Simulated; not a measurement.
# TiCo2: how settings move the results, part 3 of 4

Aim, for TiCo2: sweep the SCF method.

DFT r2SCAN, scalar-relativistic, plane waves, PAW. The steps go on from the part before.

### 5 SCF method set to direct-min

input.yaml reads:

```yaml
crystal:
  lattice:
    - [0.0, 3.352, 3.352]
    - [3.352, 0.0, 3.352]
    - [3.352, 3.352, 0.0]
  atoms:
    - { symbol: Ti, position: [0.5, 0.5, 0.5], spin: -0.73 }
    - { symbol: Ti, position: [0.75, 0.75, 0.75], spin: -0.73 }
    - { symbol: Co, position: [0.125, 0.125, 0.125], spin: 1.71 }
    - { symbol: Co, position: [0.625, 0.125, 0.125], spin: 1.71 }
    - { symbol: Co, position: [0.125, 0.125, 0.625], spin: 1.71 }
    - { symbol: Co, position: [0.125, 0.625, 0.125], spin: 1.71 }
basis:
  ecutwfc: 500
kpoints:
  mp_grid: { grid: [10, 10, 10] }
hamiltonian:
  xc: r2scan
scf:
  occupations: { method: gaussian, width: 0.1 }
  algorithm: direct_min
output:
  forces: true
  stress: true
  eigenvalues: true
  populations: true
magnetization:
  spin_polarized: true
```

Launch:

```console
dft run input.yaml --threads 1 --pin off --max-ram 2560MiB --backend cpu --events-out ev --progress --plain --runs-dir out
```

Log:

```text
Warning: RAYON_NUM_THREADS=1 ignored (pool sized by the plan → 1); use --threads N
Engine: dft, x86_64-unknown-linux-gnu
Pseudopotentials: kind: paw
Pseudopotential: Ti, paw, valence charge 12, recommended cutoff 500 eV (meta_gga), Ti.paw
Pseudopotential: Co, paw, valence charge 17, recommended cutoff 500 eV (meta_gga), Co.paw
Functional definition: r2SCAN
  parameter k0 = 0.174
  parameter k1 = 0.065
  parameter a1 = 4.9479
  exchange = r2scan_x(k0 = k0, k1 = k1, a1 = a1)
  correlation = r2scan_c
Crystal: 6 atoms, lattice volume = 75.326 Å³
Basis set: ecut = 500 eV, 1917 PW (Γ), exchange–correlation on 144×144×144 points (64 copies of the dense FFT grid, shifted against one another)
Bands: 61, of which v1, the nominal top of the filled ones, is band 46 counted from 1 (45 counted from 0)
Symmetry: 48 space group operations
Space group: Fd-3m (ITA 227), of the structure as read, at distance tolerance 4.2e-5 Å
Magnetic group: BNS 227.128 (UNI 1630), of the structure as read, at distance tolerance 4.2e-5 Å
k-points: 47 of 1000
Non-local potential: Ti, projectors of the file, l = 0: 3, l = 1: 2, l = 2: 3, l = 3: 1
Non-local potential: Co, projectors of the file, l = 0: 3, l = 1: 2, l = 2: 3, l = 3: 1
PAW form: soft (Blöchl's): semilocal exchange-correlation on the pseudo side does not see the compensation charge
PAW frozen core: Ti, regenerated for the run's functional (the file was generated under x = pbe(κ = 0.804, μ = 0.2195149727645171), c = pbe(β = 0.06672455060314922))
PAW frozen core: Co, regenerated for the run's functional (the file was generated under x = pbe(κ = 0.804, μ = 0.2195149727645171), c = pbe(β = 0.06672455060314922))
PAW one-centre angular grid: Ti, 590 points (default); XC on 160 Gauss nodes
PAW one-centre angular grid: Co, 590 points (default); XC on 160 Gauss nodes
Initial density: superposition of atomic densities (chi_scale 0.1, normalization cell)
Starting moments: Σ|m| = 8.3 μB on 6 of 6 sites
Initial wavefunctions: pseudopotential atomic-orbital guess
Functional: x = r2scan, c = r2scan; τ floored in thin density (d = 2e-4 eV/Å³)
iter 1 solved again at ethr=7.46e-3 eV; its pass at ethr=1.00e-1 eV (dr2=6.86e0 eV) is discarded
SCF iter   1: F=—  HF=-25536.839716 eV  |F-HF|=—  |Δ(HF+E_count)|=         —  Δρ=8.18e-2 (↑4.61e-2 ↓8.18e-2)  dr2=8.99e0  dr2_τ=5.21e-2  dr2_m=2.89e-1  M=4.784 μB ∫|m|=7.943 μB  β_m=1.00  ethr=7.46e-3  ⟨swp⟩=3.7  Hψ=29509  notcnv=0
Mixer restart at iter 1: flushing history
eigensolver tolerance schedule calibrated: the retry pair's looser diagonalisation under-reported the residual by θ = 0.24 (0.21/decade); ethr = c·dr2/N_el runs at the constant in force after the calibration composes with the one it found (an armed cap, an earlier calibration), c = 2.3e-2
preconditioner: auto → Kerker (q_TF=auto, 2.821 Å⁻¹)  [metal: Δε(μ)=0.020 eV  Ē_g=6.144 eV  σ=0.100 eV  W_gap=0.11  n_scr=26 (ndim 8)  ℏωp=28.4 eV  f_vac=0.000  D(μ)=4.59/eV (n_scr^D=58)]
spin=Collinear: Kerker preconditioning applied to the charge; magnetization (m = ρ↑ − ρ↓) channel mixes plain (no charge-response kernel on spin).
SCF iter   2: F=—  HF=-25533.517359 eV  |F-HF|=—  |Δ(HF+E_count)|=    3.32e0  Δρ=2.81e-2 (↑2.81e-2 ↓2.33e-2)  dr2=3.33e0  dr2_τ=4.06e-2  dr2_m=2.33e-2  M=4.568 μB ∫|m|=8.174 μB  β_m=1.00  ethr=2.21e-3  ⟨swp⟩=4.3  Hψ=17921  notcnv=0  defer=7  κ⁻¹=1.0e0(r=1)
SCF iter   3: F=—  HF=-25534.701142 eV  |F-HF|=—  |Δ(HF+E_count)|=    1.18e0  Δρ=1.93e-2 (↑1.93e-2 ↓1.91e-2)  dr2=2.27e0  dr2_τ=3.05e-3  dr2_m=1.55e-3  M=4.456 μB ∫|m|=8.215 μB  β_m=1.00  ethr=8.19e-4  ⟨swp⟩=4.3  Hψ=14135  notcnv=0  defer=6  κ⁻¹=2.8e-2(r=2)
SCF iter   4: F=—  HF=-25536.201899 eV  |F-HF|=—  |Δ(HF+E_count)|=    1.50e0  Δρ=1.12e-2 (↑8.83e-3 ↓1.12e-2)  dr2=6.06e-1  dr2_τ=2.88e-3  dr2_m=3.45e-3  M=4.182 μB ∫|m|=8.206 μB  β_m=1.00  ethr=5.59e-4  ⟨swp⟩=4.6  Hψ=17515  notcnv=0  defer=9  κ⁻¹=8.5e-3(r=3)
SCF iter   5: F=—  HF=-25536.247410 eV  |F-HF|=—  |Δ(HF+E_count)|=   4.55e-2  Δρ=7.78e-3 (↑7.53e-3 ↓7.78e-3)  dr2=1.98e-1  dr2_τ=2.62e-3  dr2_m=5.94e-4  M=4.119 μB ∫|m|=8.149 μB  β_m=1.00  ethr=1.49e-4  ⟨swp⟩=4.0  Hψ=14949  notcnv=0  defer=1  κ⁻¹=3.1e-3(r=4)
SCF iter   6: F=—  HF=-25536.315277 eV  |F-HF|=—  |Δ(HF+E_count)|=         —  Δρ=5.55e-3 (↑2.82e-3 ↓5.55e-3)  dr2=2.18e-2  dr2_τ=4.50e-4  dr2_m=2.21e-3  M=4.151 μB ∫|m|=8.207 μB  β_m=1.00  ethr=4.86e-5  ⟨swp⟩=4.1  Hψ=16807  notcnv=0
Mixer restart at iter 6: flushing history
SCF iter   7: F=—  HF=-25536.328418 eV  |F-HF|=—  |Δ(HF+E_count)|=   1.31e-2  Δρ=5.06e-3 (↑2.37e-3 ↓5.06e-3)  dr2=2.18e-2  dr2_τ=5.08e-4  dr2_m=1.64e-3  M=4.142 μB ∫|m|=8.302 μB  ethr=5.36e-6  ⟨swp⟩=3.1  Hψ=12190  notcnv=0
Mixer restart at iter 7: flushing history
SCF iter   8: F=—  HF=-25536.346016 eV  |F-HF|=—  |Δ(HF+E_count)|=   1.76e-2  Δρ=2.06e-3 (↑2.06e-3 ↓1.16e-3)  dr2=2.25e-3  dr2_τ=7.07e-5  dr2_m=6.74e-4  M=4.134 μB ∫|m|=8.331 μB  ethr=5.36e-6  ⟨swp⟩=4.2  Hψ=17330  notcnv=0
iter 9 solved again at ethr=1.04e-8 eV; its pass at ethr=5.52e-7 eV (dr2=4.23e-5 eV) is discarded
SCF iter   9: F=—  HF=-25536.348160 eV  |F-HF|=—  |Δ(HF+E_count)|=   2.14e-3  Δρ=2.12e-4 (↑2.12e-4 ↓2.09e-4)  dr2=4.25e-5  dr2_τ=1.38e-6  dr2_m=1.14e-5  M=4.137 μB ∫|m|=8.364 μB  ethr=1.04e-8  ⟨swp⟩=3.0  Hψ=27736  notcnv=0
SCF iter  10: F=—  HF=-25536.348231 eV  |F-HF|=—  |Δ(HF+E_count)|=   7.09e-5  Δρ=5.03e-5 (↑2.98e-5 ↓5.03e-5)  dr2=6.39e-7  dr2_τ=2.26e-8  dr2_m=9.91e-7  M=4.137 μB ∫|m|=8.349 μB  ethr=1.04e-8  ⟨swp⟩=4.0  Hψ=16821  notcnv=0
Mixer restart at iter 10: flushing history
SCF iter  11: F=—  HF=-25536.348233 eV  |F-HF|=—  |Δ(HF+E_count)|=   1.45e-6  Δρ=2.06e-5 (↑2.06e-5 ↓5.18e-6)  dr2=1.34e-7  dr2_τ=3.01e-9  dr2_m=8.75e-8  M=4.138 μB ∫|m|=8.345 μB  ethr=1.57e-10  ⟨swp⟩=4.6  Hψ=18092  notcnv=0
Mixer restart at iter 11: flushing history
SCF iter  12: F=—  HF=-25536.348233 eV  |F-HF|=—  |Δ(HF+E_count)|=   1.27e-8  Δρ=1.01e-5 (↑4.59e-6 ↓1.01e-5)  dr2=7.07e-8  dr2_τ=6.53e-10  dr2_m=5.93e-9  M=4.137 μB ∫|m|=8.344 μB  ethr=3.30e-11  ⟨swp⟩=4.6  Hψ=17094  notcnv=0
SCF iter  13: F=-25536.348233 eV  HF=-25536.348233 eV  |F-HF|=6.48e-10  |Δ(HF+E_count)|=   1.84e-8  Δρ=2.28e-6 (↑2.28e-6 ↓1.62e-6)  dr2=3.48e-10  dr2_τ=3.54e-11  dr2_m=2.50e-9  M=4.137 μB ∫|m|=8.344 μB  ethr=1.74e-11  ⟨swp⟩=3.5  Hψ=12132  notcnv=0
SCF iter  14: F=-25536.348233 eV  HF=-25536.348233 eV  |F-HF|=6.95e-10  |Δ(HF+E_count)|=  8.00e-11  Δρ=2.28e-6 (↑2.28e-6 ↓1.66e-6)  dr2=3.46e-10  dr2_τ=3.72e-11  dr2_m=2.56e-9  M=4.137 μB ∫|m|=8.344 μB  ethr=3.52e-12 (applied; sched 1.00e-12)  ⟨swp⟩=4.1  Hψ=16491  notcnv=0
SCF 1 converged in 14 iterations: F = -25536.348233 eV  dr2 = 3.46e-10
  Residual-converged pass: ⟨swp⟩=1.3  Hψ=5766  notcnv=0  max |occ|·‖R‖ = 6.6e-6 eV (tolerance 6.7e-6 eV)  dr2=3.46e-10  dr2_τ=3.72e-11  dr2_m=2.56e-9  dr2_onsite=1.75e-9  max |Δocc| = 8.7e-12
the search or the solves at the SCF's close seem to have found levels that the self-consistency loop had missed (the run counts 1). By its estimate they hold under 1e-12 electrons; where the run keeps them, the occupations were computed again with them
SCF converged after 14 iterations
Magnetization: 4.1375 μB (48.0687 up, 43.9313 down)
Absolute magnetization: 8.3460 μB (∫|ρ↑−ρ↓|, with the PAW one-centre terms)
Spin contamination: 1.2118 ħ² per cell (⟨S²⟩ above its minimum at these occupations)
Per-site moments (μB) at R_I (Å): [(-0.6651717574382281, 1.1464742744061027), (-0.6651717574382277, 1.1464742744061027), (1.5543016236511995, 0.9777165463466391), (1.5543016236512008, 0.9777165463466391), (1.5543016236511993, 0.9777165463466391), (1.5543016236512002, 0.9777165463466391)]
Free energy (F): -25536.348233 eV
Harris-Foulkes:  -25536.348233 eV  (|F-HF|=6.95e-10)
Internal energy: -25536.327731 eV  (E = F + TS)
E sigma→0 (E₀):  -25536.337982 eV
Entropy (-TS):   -0.020501 eV (-3.417 meV/atom)
Fermi energy:    17.249745 eV
--- Per-component energies (eV) ---
  E_band       = -1452.063286
  E_kinetic    = 2367.433321
  E_local      = -14358.460154  (includes V_loc(G=0)·N_el)
  E_nonlocal   = 1827.347406
  E_hartree    = 6103.008897
  E_xc         = -820.306830
  E_vxc        = -1191.423383  (∫ρ·V_xc dr)
  E_paw        = -8202.774887  (= ΣΔE_a)
  E_vpaw       = -2380.724784  (= ΣTr[D̂ρ^β])
  E_aug_tail   = 0.000334  (compensation charges beyond the density's cutoff)
  E_vtau       = 77.745447  (kinetic-family band-sum trace: ∫τ·v_τ [+ j·A + Jᵃ·Aᵃ] dr)
  E_ewald      = -12450.888079
  E_core_change = -1.687739  (= ΣΔE_core)
  E_smearing   = -0.020501  (= −TS)
  E_closure    = 0.000000  (closes the sum)
  Σ components = -25536.348233   (vs F -25536.348233, Δ=0.00e0)
--- Forces (eV/Å), atoms counted from 1 ---
  atom   1  Ti    -0.00000000     0.00000000     0.00000000
  atom   2  Ti     0.00000000     0.00000000     0.00000000
  atom   3  Co     0.00000000     0.00000000     0.00000000
  atom   4  Co     0.00000000     0.00000000     0.00000000
  atom   5  Co     0.00000000    -0.00000000     0.00000000
  atom   6  Co     0.00000000    -0.00000000    -0.00000000
  max |Σ_I F_I| component: 1.16e-18 eV/Å
--- Stress (GPa, compression-positive) ---
       -1.322581       0.000000      -0.000000
       -0.000000      -1.322581      -0.000000
        0.000000       0.000000      -1.322581
  P = ⅓ Tr σ = -1.3226 GPa (-13.226 kbar)
--- Band table (eV; the first three rows and the last of 94) ---
  k-point 0 ↑: bands = ["-83.0244", "-82.9606", "-82.9606", "-82.9606", "-45.0330", "-44.8951", "-44.8951", "-44.8951", "-44.8534", "-44.8534", "-44.7034", "-44.7034", "-44.7034", "-44.5932", "-44.5932", "-44.5932", "-42.0170", "-41.9355", "-17.2484", "-17.2484", "-17.2484", "-17.0672", "-17.0672", "-17.0672", "8.5294", "11.4423", "12.0533", "12.0533", "12.0533", "12.8618", "12.8618", "12.8618", "13.1377", "13.1377", "14.7821", "14.7821", "14.8039", "14.8039", "14.8039", "15.1535", "15.1535", "15.1535", "15.9359", "15.9359", "16.4445", "16.4445", "16.4445", "16.5345", "16.5345", "16.5345", "18.1397", "18.1397", "18.1397", "18.2532", "19.9089", "19.9089", "22.9873", "22.9873", "22.9873", "25.0214", "25.0214"]
  k-point 1 ↑: bands = ["-83.0233", "-82.9618", "-82.9606", "-82.9606", "-45.0262", "-44.8932", "-44.8922", "-44.8922", "-44.8518", "-44.8518", "-44.7067", "-44.7067", "-44.7033", "-44.6025", "-44.5945", "-44.5945", "-42.0153", "-41.9370", "-17.2504", "-17.2504", "-17.2479", "-17.0683", "-17.0652", "-17.0652", "8.6445", "11.4912", "12.0626", "12.0875", "12.0875", "12.8319", "12.8900", "12.8900", "13.1609", "13.1609", "14.6893", "14.6893", "14.7847", "14.7847", "14.8000", "15.0386", "15.0897", "15.0897", "15.8727", "15.8727", "16.3279", "16.3279", "16.4039", "16.4444", "16.8725", "16.8725", "17.4618", "18.1064", "18.1064", "18.8930", "19.8908", "19.8908", "22.3694", "22.8837", "22.8837", "25.0904", "25.0904"]
  k-point 2 ↑: bands = ["-83.0200", "-82.9651", "-82.9607", "-82.9607", "-45.0080", "-44.8860", "-44.8851", "-44.8851", "-44.8457", "-44.8457", "-44.7168", "-44.7168", "-44.7033", "-44.6289", "-44.5977", "-44.5977", "-42.0107", "-41.9412", "-17.2555", "-17.2555", "-17.2473", "-17.0706", "-17.0600", "-17.0600", "8.9805", "11.6146", "12.0966", "12.1838", "12.1838", "12.7502", "12.9635", "12.9635", "13.2405", "13.2405", "14.4356", "14.4356", "14.7253", "14.7444", "14.7444", "14.7897", "14.9516", "14.9516", "15.6002", "15.6002", "15.8071", "16.4441", "16.6294", "16.6294", "17.0758", "17.2082", "17.2082", "18.0219", "18.0219", "19.4681", "19.8553", "19.8553", "21.3767", "22.5475", "22.5475", "24.8223", "24.8223"]
  k-point 46 ↓: bands = ["-80.5233", "-80.5233", "-80.4882", "-80.4882", "-42.7387", "-42.7387", "-42.4878", "-42.4878", "-42.3938", "-42.3938", "-42.3426", "-42.3426", "-42.3381", "-42.3381", "-42.2754", "-42.2754", "-42.2047", "-42.2047", "-18.0609", "-18.0609", "-17.9231", "-17.9231", "-17.7845", "-17.7845", "11.5441", "11.5441", "12.7269", "12.7269", "14.0587", "14.0587", "14.2559", "14.2559", "14.8180", "14.8180", "15.0834", "15.0834", "15.2470", "15.2470", "15.6265", "15.6265", "15.8245", "15.8245", "16.7030", "16.7030", "17.7810", "17.7810", "17.8458", "17.8458", "18.1075", "18.1075", "18.5079", "18.5079", "19.2373", "19.2373", "19.3097", "19.3097", "19.5461", "19.5461", "22.9902", "22.9902", "26.2649"]
--- Löwdin populations: 6 sites ---
  site symbol       q [e]    m [muB]
     0     Ti     11.8268    -0.8273
     1     Ti     11.8268    -0.8273
     2     Co     16.7684     1.5362
     3     Co     16.7684     1.5362
     4     Co     16.7684     1.5362
     5     Co     16.7684     1.5362
  spilling = 0.013833 (of n_electrons = 92.000000)
```

It took 5.3 min on 1 thread of Intel Xeon at 2.70GHz, shared host; peak memory 1.8 GiB.

Result: -4256.0563 eV/atom at zero smearing, pressure -1.32 GPa and no gap on the mesh. Site moments in spheres: Ti -0.67 (×2), Co +1.55 (×4) μB; cell moment 4.14 μB.

[end of part 3 of 4]
